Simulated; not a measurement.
**BeNi (Pm-3m): fixed-spin-moment curve in Python**

Aim: a fixed-spin-moment curve, for BeNi (Pm-3m), run from a script.

All numbers are computed with an electronic-structure code, driven from Python. Level of theory: DFT LDA, plane waves, PAW.

## Step 1: The system

It takes space group Pm-3m (No. 221, cubic). Conventional cell: a = 2.587 Å, b = 2.587 Å, c = 2.587 Å, α = 90.00°, β = 90.00°, γ = 90.00°. Around Be (site symmetry m-3m) lie 8 Ni at 2.24 Å. Ni (site symmetry m-3m) is surrounded by 8 Be at 2.24 Å.

The script holds or builds the structure itself.

## Step 2: The script

File beni_fsm.py:

```python
"""Energy of BeNi against a locked total moment."""

import dft as az

xtal = (
    az.Lattice.from_parameters(2.587, 2.587, 2.587, alpha=90.0, beta=90.0, gamma=90.0)
    .atom("Be", (0.0, 0.0, 0.0))
    .atom("Ni", (0.5, 0.5, 0.5))
)

base = (
    xtal.calculation()
    .functional("LDA")
    .kpoints(11, 11, 11, shift=0.5)
    .occupations("cold", width=0.02)
)
# a hard lock holds the total moment, with one Fermi level a spin
rows = []
for total in [0.0, 0.4, 0.9, 1.3, 1.8]:
    data = base.spin("collinear", total=total, lock="hard").run(threads=1, backend="cpu").report
    up, down = data["spin_fermi_energies_ev"]
    rows.append((total, data["free_energy_ev"], up - down, data["absolute_magnetization_mub"]))
reference = rows[0][1]
rows = [(m, 1000 * (e - reference), split, size) for m, e, split, size in rows]
print("     total muB    F - F(0) meV  EF up - down eV    absolute muB")
for row in rows:
    print(f"{str(row[0]):>14s}  {row[1]:14.2f}  {row[2]:15.4f}  {row[3]:14.3f}")
best = min(rows, key=lambda row: row[1])
print(f"lowest at {best[0]} muB per cell, {best[1]:.1f} meV against the first point")
```

## Step 3: The calls as engine input

The package turns the script's settings into the engine's input (first run):

```yaml
crystal:
  lattice:
    a: 2.587
    b: 2.587
    c: 2.587
    alpha: 90.0
    beta: 90.0
    gamma: 90.0
  atoms:
    - { symbol: Be, position: [0.0, 0.0, 0.0] }
    - { symbol: Ni, position: [0.5, 0.5, 0.5] }
kpoints:
  mp_grid:
    grid: [11, 11, 11]
    shift: [0.5, 0.5, 0.5]
hamiltonian:
  xc: lda
magnetization:
  spin_polarized: true
  initial_magnetization: 0.0
  spin_locking:
    lock_magnetization: hard
scf:
  occupations:
    method: cold
    width: 0.02
```

## Step 4: The run

Launch:

```console
python beni_fsm.py
```

What it wrote:

```text
DeckWarning: basis.ecutwfc = 420 eV, auto-derived from the records' recommended cutoffs: set by Be (normal level)
RunWarning: this spin-polarised run has no starting moment large enough to seed its density, and nothing else in its deck makes the two spin channels differ, so an SCF from that start keeps the magnetisation at zero until it first converges, unless a state found ahead of a linear-response series gives it moments (lr_reference_state). Behind a single point's SCF or a chain's scf step, and behind [...]
     total muB    F - F(0) meV  EF up - down eV    absolute muB
           0.0            0.00           0.0000           0.000
           0.4           83.34           0.9287           0.400
           0.9          432.66           2.0794           0.900
           1.3          927.03           2.7222           1.300
           1.8         1853.63           4.5533           1.800
lowest at 0.0 muB per cell, 0.0 meV against the first point
```

(Warnings from the package without file and line, shortened.)

Wall time 14 s (1 thread of Arm Neoverse V1, shared host); peak memory 0.35 GiB.

## Step 5: Inputs of later runs

The engine's inputs for some of the other runs:

Run 3, against run 1:

```diff
@@ -20 +20 @@
-  initial_magnetization: 0.0
+  initial_magnetization: 0.9
```

Run 4, against run 1:

```diff
@@ -20 +20 @@
-  initial_magnetization: 0.0
+  initial_magnetization: 1.3
```

Run 5, against run 1:

```diff
@@ -20 +20 @@
-  initial_magnetization: 0.0
+  initial_magnetization: 1.8
```

## Step 6: Run by run

The 5 runs, in the order started:

| run | total moment held (μB) | energy from run 1 (meV/atom) | moment (μB/cell) | SCF cycles | CPU time (s) |
| --- | --- | --- | --- | --- | --- |
| 1 | 0.0 | 0.00 | 0.00 | 7 | 1.3 |
| 2 | 0.4 | 41.67 | 0.40 | 12 | 2.9 |
| 3 | 0.9 | 216.33 | 0.90 | 11 | 2.7 |
| 4 | 1.3 | 463.52 | 1.30 | 12 | 2.9 |
| 5 | 1.8 | 926.82 | 1.80 | 12 | 3 |

## Step 7: Results

```
                            quantity            value
                       runs compared                5
                     range of energy  926.82 meV/atom
lowest point, total moment held (μB)              0.0
```

**Reading.** The lowest point lies at 0 μB a cell, the first of the scan; at 1.8 μB the energy is 1854 meV above the lowest. Notes:
- The mesh is modest for a metal, so energies can be off by several to tens of meV an atom and pressures by half a GPa or more; differences at equal mesh fare better.
- This cell is a computed structure, which may not be the phase found in nature.
- Only points where the Fermi levels of the two spins meet (minima, maxima and zero moment) are free solutions; a shallow minimum can lie between the points.
